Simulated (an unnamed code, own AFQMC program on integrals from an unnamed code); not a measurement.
**As− (triplet): quantum Monte Carlo beside coupled cluster, aug-cc-pVDZ**

How near does AFQMC come to the top of the ladder for As− (triplet)?

Computed with the unnamed code, Gaussian basis, and an in-house AFQMC program on its integrals; all values are calculated. Level: aug-cc-pVDZ, frozen cores.

To be run: Full CI; PBE (unrestricted); r2SCAN (unrestricted); PBE0 (unrestricted); B3LYP (unrestricted); wB97M-V (unrestricted); B2PLYP (unrestricted); CCSD(T) on ROHF; Full CI; Full CI (quintet); CCSDT(Q) on ROHF; Phaseless AFQMC, CISD trial on ROHF; Phaseless AFQMC, single-determinant trial on ROHF; Free-projection AFQMC, CISD trial on ROHF; Phaseless AFQMC, CISD trial on ROHF; CCSD(T) on UHF; Full CI; CCSDT(Q) on UHF; Phaseless AFQMC, single-determinant trial on UHF; Free-projection AFQMC, CISD trial on UHF; Phaseless AFQMC, CISD trial on UHF.

9 further runs of the same task are left out: 9 that didn't finish.

## 1. The atom

A free atom, in its lowest state of this spin that the program finds. No spin-orbit coupling is included. The filled d shell of As may be among the frozen orbitals whatever the setting's name suggests; the logs give the count.

1 atom, charge -1, spin multiplicity 3.

## 2. Full CI

Input file in.yaml:

```yaml
crystal:
  periodic: [false, false, false]
  atoms:
    - {symbol: As, position_ang: [0.000000, 0.000000, 0.000000]}
basis:
  gaussian: {orbitals: aug-cc-pVDZ}
total_charge: -1
magnetization: {spin_polarized: false, initial_magnetization: 2}
correlation: {method: fci, electrons: outside_noble_gas}
```

Command:

```bash
dft run in.yaml --threads 1 --pin off --events-out ev --progress --plain --max-ram 1382MiB
```

What it wrote:

```text
Functional definition: HF
  name "HF"
  cite "Fock, Z. Phys. 61, 126 (1930) doi:10.1007/BF01340294"
  parent pbe
  exchange = exact_x
  correlation = 0
322 factors; integrals over basis functions are off by at most 4.1e-8 eV
mean field evaluation 1: about -60792.9120 eV, gradient 1.3e1 eV
mean field evaluation 2: about -60792.9805 eV, gradient 1.3e1 eV
mean field evaluation 4: about -60794.3868 eV, gradient 1.4e0 eV
mean field evaluation 8: about -60794.4211 eV, gradient 2.5e-3 eV
mean field evaluation 16: about -60794.4206 eV, gradient 2.9e-1 eV
mean field evaluation 32: about -60794.3355 eV, gradient 1.7e0 eV
mean field -60794.42109958 eV, -2234.1537674707 hartree, gradient 1.4e-6 eV, S^2 2.000000; 3 other end points of the search recorded, 0 dependent functions left out
mean field evaluation 64: about -60794.5278 eV, gradient 6.4e-3 eV
14 core orbitals not correlated: weight in the atoms' cores, before any rotation towards them, 1.000 or more for the frozen orbitals, at most 0.000 for the correlated occupied ones
reference -60794.42109958 eV, -2234.1537674707 hartree; 4, 2 occupied and 18, 20 virtual orbitals, 322 factors
state -60797.22189216 eV, -2234.2566946999 hartree
Total energy: -60797.22189216 eV, -2234.2566946999 hartree
```

Wall time 2.3 s (1 thread of Arm Neoverse V2, shared host).

From the report: 296,528 determinants, symmetry B3g.

## 3. PBE (unrestricted)

Input file in.yaml:

```yaml
crystal:
  periodic: [false, false, false]
  atoms:
    - {symbol: As, position_ang: [0.000000, 0.000000, 0.000000]}
basis:
  gaussian: {orbitals: aug-cc-pVDZ}
total_charge: -1
magnetization: {spin_polarized: true, initial_magnetization: 2}
hamiltonian: {xc: {name: PBE}}
output: {orbitals: {seedname: orbitals}}
```

The command is unchanged.

What it wrote:

```text
Functional definition: PBE
  name "PBE"
  cite "Perdew, Burke & Ernzerhof, Phys. Rev. Lett. 77, 3865 (1996) doi:10.1103/PhysRevLett.77.3865"
  parent pbe
  parameter kappa = 0.804
  parameter beta = 0.06672455060314922
  exchange = pbe_x(kappa = kappa, mu = beta*pi^2/3)
  correlation = pbe_c(beta = beta)
331 factors; their error is unknown
mean field evaluation 1: about -60827.9851 eV, gradient 1.7e1 eV
mean field evaluation 2: about -60827.1048 eV, gradient 2.0e1 eV
mean field evaluation 4: about -60830.4103 eV, gradient 6.5e-1 eV
mean field evaluation 8: about -60830.4114 eV, gradient 7.5e-4 eV
mean field evaluation 16: about -60830.4114 eV, gradient 2.5e-3 eV
mean field evaluation 32: about -60830.4112 eV, gradient 1.0e-1 eV
mean field -60830.41141590 eV, -2235.4763872006 hartree, gradient 3.5e-5 eV, S^2 2.006325; 3 other end points of the search recorded, 0 dependent functions left out
reference -60830.41143943 eV, -2235.4763880653 hartree; 18, 16 occupied and 18, 20 virtual orbitals, 331 factors
Total energy: -60830.41143943 eV, -2235.4763880653 hartree
```

It took 0.87 s on 1 thread of Arm Neoverse V2, shared host.

From the report: ⟨S²⟩ of the determinant 2.006 (pure triplet: 2.00).

## 4. r2SCAN (unrestricted)

Edit in.yaml of step 3 so:

```diff
@@ -8,3 +8,2 @@
 magnetization: {spin_polarized: true, initial_magnetization: 2}
-hamiltonian: {xc: {name: PBE}}
-output: {orbitals: {seedname: orbitals}}
+hamiltonian: {xc: {name: r2SCAN}}
```

The command is unchanged.

What it wrote, cut to the lines that bear on the results:

```text
Functional definition: r2SCAN
  name "r2SCAN"
  cite "Furness, Kaplan, Ning, Perdew & Sun, J. Phys. Chem. Lett. 11, 8208 (2020) doi:10.1021/acs.jpclett.0c02405"
  cite "Furness, Kaplan, Ning, Perdew & Sun, J. Phys. Chem. Lett. 11, 9248 (2020) doi:10.1021/acs.jpclett.0c03077"
  parent r2scan
[...]
331 factors; their error is unknown
[...]
mean field -60839.29765545 eV, -2235.8029504809 hartree, gradient 9.8e-6 eV, S^2 2.012712; 3 other end points of the search recorded, 0 dependent functions left out
reference -60839.29768591 eV, -2235.8029516000 hartree; 18, 16 occupied and 18, 20 virtual orbitals, 331 factors
Total energy: -60839.29768591 eV, -2235.8029516000 hartree
```

It took 2.5 s on 1 thread of Arm Neoverse V2, shared host.

From the report: ⟨S²⟩ of the determinant 2.013 (pure triplet: 2.00).

## 5. PBE0 (unrestricted)

Edit in.yaml of step 4 so:

```diff
@@ -8,2 +8,3 @@
 magnetization: {spin_polarized: true, initial_magnetization: 2}
-hamiltonian: {xc: {name: r2SCAN}}
+hamiltonian: {xc: {name: PBE0}}
+output: {orbitals: {seedname: orbitals}}
```

The command is unchanged.

What it wrote:

```text
Functional definition: PBE0
  name "PBE0"
  cite "Adamo & Barone, J. Chem. Phys. 110, 6158 (1999) doi:10.1063/1.478522"
  cite "Perdew, Burke & Ernzerhof, Phys. Rev. Lett. 77, 3865 (1996) doi:10.1103/PhysRevLett.77.3865"
  parent pbe
  parameter a = 0.25
  parameter kappa = 0.804
  parameter beta = 0.06672455060314922
  exchange = (1 - a)*pbe_x(kappa = kappa, mu = beta*pi^2/3) + a*exact_x
  correlation = pbe_c(beta = beta)
239 factors; integrals over basis functions are off by at most 1.8e-4 eV
mean field evaluation 1: about -60830.9019 eV, gradient 1.2e1 eV
mean field evaluation 2: about -60831.2572 eV, gradient 1.2e1 eV
mean field evaluation 4: about -60832.2043 eV, gradient 2.3e-1 eV
mean field evaluation 8: about -60832.2053 eV, gradient 1.2e-3 eV
mean field -60832.20532746 eV, -2235.5423122342 hartree, gradient 4.5e-6 eV, S^2 2.007485; 0 other end points of the search recorded, 0 dependent functions left out
reference -60832.20534586 eV, -2235.5423129107 hartree; 18, 16 occupied and 18, 20 virtual orbitals, 239 factors
Total energy: -60832.20534586 eV, -2235.5423129107 hartree
```

Run time: 0.48 s. Hardware: 1 thread of Arm Neoverse V2, shared host.

From the report: ⟨S²⟩ of the determinant 2.007 (pure triplet: 2.00).

## 6. B3LYP (unrestricted)

Edit in.yaml of step 5 so:

```diff
@@ -8,3 +8,2 @@
 magnetization: {spin_polarized: true, initial_magnetization: 2}
-hamiltonian: {xc: {name: PBE0}}
-output: {orbitals: {seedname: orbitals}}
+hamiltonian: {xc: {name: B3LYP}}
```

The command is unchanged.

What it wrote, cut to the lines that bear on the results:

```text
Functional definition: B3LYP
  name "B3LYP"
  cite "Stephens, Devlin, Chabalowski & Frisch, J. Phys. Chem. 98, 11623 (1994) doi:10.1021/j100096a001"
  cite "Becke, Phys. Rev. A 38, 3098 (1988) doi:10.1103/PhysRevA.38.3098"
  cite "Lee, Yang & Parr, Phys. Rev. B 37, 785 (1988) doi:10.1103/PhysRevB.37.785"
  cite "Vosko, Wilk & Nusair, Can. J. Phys. 58, 1200 (1980) doi:10.1139/p80-159"
[...]
239 factors; integrals over basis functions are off by at most 1.8e-4 eV
[...]
mean field -60840.83279378 eV, -2235.8593657737 hartree, gradient 1.8e-5 eV, S^2 2.007254; 3 other end points of the search recorded, 0 dependent functions left out
reference -60840.83292759 eV, -2235.8593706911 hartree; 18, 16 occupied and 18, 20 virtual orbitals, 239 factors
Total energy: -60840.83292759 eV, -2235.8593706911 hartree
```

It took 1.3 s on 1 thread of Arm Neoverse V2, shared host.

From the report: ⟨S²⟩ of the determinant 2.007 (pure triplet: 2.00).

## 7. wB97M-V (unrestricted)

Edit in.yaml of step 6 so:

```diff
@@ -8,2 +8,3 @@
 magnetization: {spin_polarized: true, initial_magnetization: 2}
-hamiltonian: {xc: {name: B3LYP}}
+hamiltonian: {xc: {name: wB97M-V}}
+output: {orbitals: {seedname: orbitals}}
```

The command is unchanged.

What it wrote, cut to the lines that bear on the results:

```text
Functional definition: wB97M-V
  name "wB97M-V"
  cite "Mardirossian & Head-Gordon, J. Chem. Phys. 144, 214110 (2016) doi:10.1063/1.4952647"
  cite "Becke, J. Chem. Phys. 107, 8554 (1997) doi:10.1063/1.475007"
  cite "Vydrov & Van Voorhis, J. Chem. Phys. 133, 244103 (2010) doi:10.1063/1.3521275"
  # Of w^i u^j: cxij and so on, Table III.
[...]
  gx(w, u) = 1 - cx + cx01*u + cx10*w
  gss(w, u) = css00 + css04*u^4 + css10*w + css20*w^2 + css43*w^4*u^3
  gos(w, u) = cos00 + cos10*w + (cos20 + cos21*u)*w^2 + (cos60 + cos61*u)*w^6
[...]
      + integral(e_c_pw_mod_opposite_spin*gos(b97_w_opposite, b97_u_opposite)) + vv10(b, c)
239 factors; integrals over basis functions are off by at most 1.8e-4 eV
77 factors; integrals over basis functions are off by at most 4.6e-5 eV
[...]
mean field -60836.29849311 eV, -2235.6927332978 hartree, gradient 2.0e-5 eV, S^2 2.006656; 0 other end points of the search recorded, 0 dependent functions left out
reference -60836.29851797 eV, -2235.6927342111 hartree; 18, 16 occupied and 18, 20 virtual orbitals, 239 factors
Total energy: -60836.29851797 eV, -2235.6927342111 hartree
```

Run time: 2.1 s. Hardware: 1 thread of Arm Neoverse V2, shared host.

From the report: ⟨S²⟩ of the determinant 2.007 (pure triplet: 2.00).

## 8. B2PLYP (unrestricted)

Edit in.yaml of step 7 so:

```diff
@@ -8,3 +8,3 @@
 magnetization: {spin_polarized: true, initial_magnetization: 2}
-hamiltonian: {xc: {name: wB97M-V}}
-output: {orbitals: {seedname: orbitals}}
+hamiltonian: {xc: {name: B2PLYP}}
+correlation: {electrons: outside_noble_gas}
```

The command is unchanged.

What it wrote, cut to the lines that bear on the results:

```text
Functional definition: B2PLYP
  name "B2PLYP"
  cite "Grimme, J. Chem. Phys. 124, 034108 (2006) doi:10.1063/1.2148954"
  cite "Becke, Phys. Rev. A 38, 3098 (1988) doi:10.1103/PhysRevA.38.3098"
  cite "Lee, Yang & Parr, Phys. Rev. B 37, 785 (1988) doi:10.1103/PhysRevB.37.785"
[...]
239 factors; integrals over basis functions are off by at most 1.8e-4 eV
[...]
mean field -60827.50396543 eV, -2235.3695403664 hartree, gradient 2.0e-6 eV, S^2 2.011259; 0 other end points of the search recorded, 0 dependent functions left out
14 core orbitals not correlated: weight in the atoms' cores, before any rotation towards them, 1.000 or more for the frozen orbitals, at most 0.000 for the correlated occupied ones
reference -60827.50405107 eV, -2235.3695435137 hartree; 4, 2 occupied and 18, 20 virtual orbitals, 239 factors
second order -2.71559689 eV of doubles, -0.00000000 eV of singles
Total energy: -60828.23726223 eV, -2235.3964885268 hartree
```

Wall time 0.66 s (1 thread of Arm Neoverse V2, shared host).

From the report: ⟨S²⟩ of the determinant 2.011 (pure triplet: 2.00).

## 9. CCSD(T) on ROHF

Input file in.yaml:

```yaml
crystal:
  periodic: [false, false, false]
  atoms:
    - {symbol: As, position_ang: [0.000000, 0.000000, 0.000000]}
basis:
  gaussian: {orbitals: aug-cc-pVDZ}
total_charge: -1
magnetization: {spin_polarized: false, initial_magnetization: 2}
correlation: {method: ccsd_t, electrons: outside_noble_gas, hamiltonian_folder: ham}
```

The command is unchanged.

What it wrote, cut to the lines that bear on the results:

```text
Functional definition: HF
  name "HF"
  cite "Fock, Z. Phys. 61, 126 (1930) doi:10.1007/BF01340294"
  parent pbe
[...]
239 factors; integrals over basis functions are off by at most 1.8e-4 eV
[...]
mean field -60794.42109977 eV, -2234.1537674781 hartree, gradient 2.1e-6 eV, S^2 2.000000; 4 other end points of the search recorded, 0 dependent functions left out
[...]
14 core orbitals not correlated: weight in the atoms' cores, before any rotation towards them, 1.000 or more for the frozen orbitals, at most 0.000 for the correlated occupied ones
reference -60794.42109977 eV, -2234.1537674781 hartree; 4, 2 occupied and 18, 20 virtual orbitals, 239 factors
second order -2.17906419 eV of doubles, -0.06182243 eV of singles
cycle   1  -2.58685818 eV  change   -3.5e-1 eV  update   5.0e-2
[...]
cycle  10  -2.69718244 eV  change    5.6e-6 eV  update   6.6e-6
perturbative correction -0.07890132 eV, -0.0028995699 hartree
Total energy: -60797.19718353 eV, -2234.2557866745 hartree
```

It took 0.57 s on 1 thread of Arm Neoverse V2, shared host.

From the report: correlation -2.7761 eV; T1 0.026; largest double amplitude 0.06.

This run also writes the integrals to the folder ham.

## 10. Full CI

Input file in.yaml:

```yaml
hamiltonian:
  integrals:
    folder: ../ham
correlation: {method: fci}
```

Launched as before.

What it wrote:

```text
Functional definition: HF
  name "HF"
  cite "Fock, Z. Phys. 61, 126 (1930) doi:10.1007/BF01340294"
  parent pbe
  exchange = exact_x
  correlation = 0
reference -60794.42109977 eV, -2234.1537674781 hartree; 4, 2 occupied and 18, 20 virtual orbitals, 239 factors
state -60797.22218317 eV, -2234.2567053941 hartree
Total energy: -60797.22218317 eV, -2234.2567053941 hartree
```

It took 23 s on 1 thread of Arm Neoverse V2, shared host.

From the report: 211,542 determinants.

## 11. Full CI (quintet)

Input file in.yaml:

```yaml
crystal:
  periodic: [false, false, false]
  atoms:
    - {symbol: As, position_ang: [0.000000, 0.000000, 0.000000]}
basis:
  gaussian: {orbitals: aug-cc-pVDZ}
total_charge: -1
magnetization: {spin_polarized: false, initial_magnetization: 4}
correlation: {method: fci, electrons: outside_noble_gas}
```

Same command.

What it wrote, cut to the lines that bear on the results:

```text
Functional definition: HF
  name "HF"
  cite "Fock, Z. Phys. 61, 126 (1930) doi:10.1007/BF01340294"
  parent pbe
[...]
322 factors; integrals over basis functions are off by at most 4.1e-8 eV
[...]
mean field -60792.60793322 eV, -2234.0871348361 hartree, gradient 1.4e-6 eV, S^2 6.000000; 8 other end points of the search recorded, 0 dependent functions left out
[...]
determinant -60792.60793322 eV, -2234.0871348361 hartree, with singles and doubles -60794.91439506 eV, -2234.1718957454 hartree
determinant -60792.27356449 eV, -2234.0748470120 hartree, with singles and doubles -60794.35986829 eV, -2234.1515172625 hartree
14 core orbitals not correlated: weight in the atoms' cores, before any rotation towards them, 1.000 or more for the frozen orbitals, at most 0.000 for the correlated occupied ones
reference -60792.60793322 eV, -2234.0871348361 hartree; 5, 1 occupied and 17, 21 virtual orbitals, 322 factors
state -60794.98515438 eV, -2234.1744961025 hartree
Total energy: -60794.98515438 eV, -2234.1744961025 hartree
```

Run time: 3.9 s. Hardware: 1 thread of Arm Neoverse V2, shared host.

From the report: 72,936 determinants, symmetry Au.

## 12. CCSDT(Q) on ROHF

Input file in.yaml:

```yaml
crystal:
  periodic: [false, false, false]
  atoms:
    - {symbol: As, position_ang: [0.000000, 0.000000, 0.000000]}
basis:
  gaussian: {orbitals: aug-cc-pVDZ}
total_charge: -1
magnetization: {spin_polarized: false, initial_magnetization: 2}
correlation: {method: ccsdt_q, electrons: outside_noble_gas}
```

Same command.

What it wrote, cut to the lines that bear on the results:

```text
Functional definition: HF
  name "HF"
  cite "Fock, Z. Phys. 61, 126 (1930) doi:10.1007/BF01340294"
  parent pbe
[...]
322 factors; integrals over basis functions are off by at most 4.1e-8 eV
[...]
mean field -60794.42109958 eV, -2234.1537674707 hartree, gradient 1.4e-6 eV, S^2 2.000000; 4 other end points of the search recorded, 0 dependent functions left out
[...]
14 core orbitals not correlated: weight in the atoms' cores, before any rotation towards them, 1.000 or more for the frozen orbitals, at most 0.000 for the correlated occupied ones
reference -60794.42109958 eV, -2234.1537674707 hartree; 4, 2 occupied and 18, 20 virtual orbitals, 322 factors
second order -2.17906535 eV of doubles, -0.06182150 eV of singles
cycle   1  -2.58684972 eV  change   -3.5e-1 eV  update   5.8e-2
[...]
cycle  15  -2.79524971 eV  change   -6.3e-7 eV  update   4.5e-7
perturbative correction -0.00493569 eV, -0.0001813833 hartree
Total energy: -60797.22128498 eV, -2234.2566723864 hartree
```

Wall time 2.4 s (1 thread of Arm Neoverse V2, shared host).

From the report: correlation -2.8002 eV; T1 0.027; largest double amplitude 0.07.

## 13. Phaseless AFQMC, CISD trial on ROHF

It reads the integrals that the CCSD(T) run on this determinant wrote.

Command:

```bash
afqmc ham --method phaseless --trial cisd --walkers 120 --populations 1 --least-time 40 --time-step 0.005 --steps-per-block 50 --equilibration-blocks 28 --max-blocks 300 --target-error 0.00029 --factor-cut 1e-05 --start spin_pure --seed 1713 --release-times 0.24,0.51,0.99,1.62,2.4 --release-step 0.03 --release-every 4 --taylor-order 6
```

What it wrote:

```text
orbitals 22  electrons 4 2  factors 127 of 239
reference energy -2234.15376748 Eh
CCSD correlation -0.09911976 Eh in 10 cycles, weight of the determinant in the CISD state 0.9161
energy of the start -2234.252886 Eh
 block  time / (1/Eh)  mean weight  energy / Eh
     1     0.250  1.0007  -2234.252388
     2     0.500  0.9995  -2234.252861
     3     0.750  1.0001  -2234.253139
     4     1.000  1.0001  -2234.253516
     5     1.250  0.9989  -2234.253941
     6     1.500  1.0002  -2234.254592
     7     1.750  1.0002  -2234.255269
     8     2.000  0.9985  -2234.256009
     9     2.250  1.0005  -2234.256929
    10     2.500  1.0010  -2234.256947
    13     3.250  0.9996  -2234.258882
    17     4.250  0.9986  -2234.254934
    21     5.250  0.9997  -2234.254640
    25     6.250  0.9999  -2234.254769
    29     7.250  1.0007  -2234.256440
    33     8.250  1.0003  -2234.255852
    37     9.250  1.0000  -2234.256440
    41    10.250  0.9995  -2234.257534
    45    11.250  1.0000  -2234.257598
    49    12.250  0.9992  -2234.257086
    53    13.250  0.9998  -2234.256219
    57    14.250  0.9986  -2234.255746
    61    15.250  0.9998  -2234.257330
    65    16.250  0.9992  -2234.255196
    69    17.250  0.9998  -2234.255490
    73    18.250  0.9998  -2234.255466
    77    19.250  0.9992  -2234.255811
    81    20.250  0.9998  -2234.255092
    85    21.250  1.0002  -2234.256718
    89    22.250  0.9997  -2234.256583
    93    23.250  1.0001  -2234.256537
    97    24.250  0.9991  -2234.256697
   101    25.250  1.0001  -2234.257989
   105    26.250  0.9996  -2234.258362
   109    27.250  0.9998  -2234.258922
   113    28.250  1.0002  -2234.256812
   117    29.250  1.0014  -2234.257569
   121    30.250  0.9999  -2234.256890
   125    31.250  1.0005  -2234.255766
   129    32.250  1.0005  -2234.253650
   133    33.250  0.9996  -2234.253716
   137    34.250  0.9987  -2234.255175
   141    35.250  0.9995  -2234.256183
   145    36.250  0.9998  -2234.256658
   149    37.250  0.9995  -2234.255944
   153    38.250  0.9996  -2234.256514
   157    39.250  0.9998  -2234.256182
   161    40.250  0.9996  -2234.255915
   165    41.250  0.9997  -2234.255293
   169    42.250  1.0004  -2234.254958
   173    43.250  0.9996  -2234.255981
   177    44.250  0.9992  -2234.256171
   181    45.250  0.9992  -2234.256027
   185    46.250  0.9995  -2234.260489
blocks merged  error / Eh  count
     1  0.000129  160
     2  0.000164  80
     4  0.000219  40
     8  0.000280  20
    16  0.000327  10
released: time / (1/Eh)  energy / Eh  error  mean overlap
  0.24  -2234.256524  0.000230  0.9971
  0.51  -2234.256537  0.000192  1.0011
  0.99  -2234.256653  0.000124  0.9931
  1.62  -2234.256766  0.000166  0.9861
  2.40  -2234.256500  0.000177  1.0040
energy -2234.256346 +/- 0.000280 Eh
```

Energy -60797.2124 ± 0.0076 eV. The run doesn't count as converged. Caveats: constraint bias not in the error; error not settled.

(Continued in part 2 of 2.)
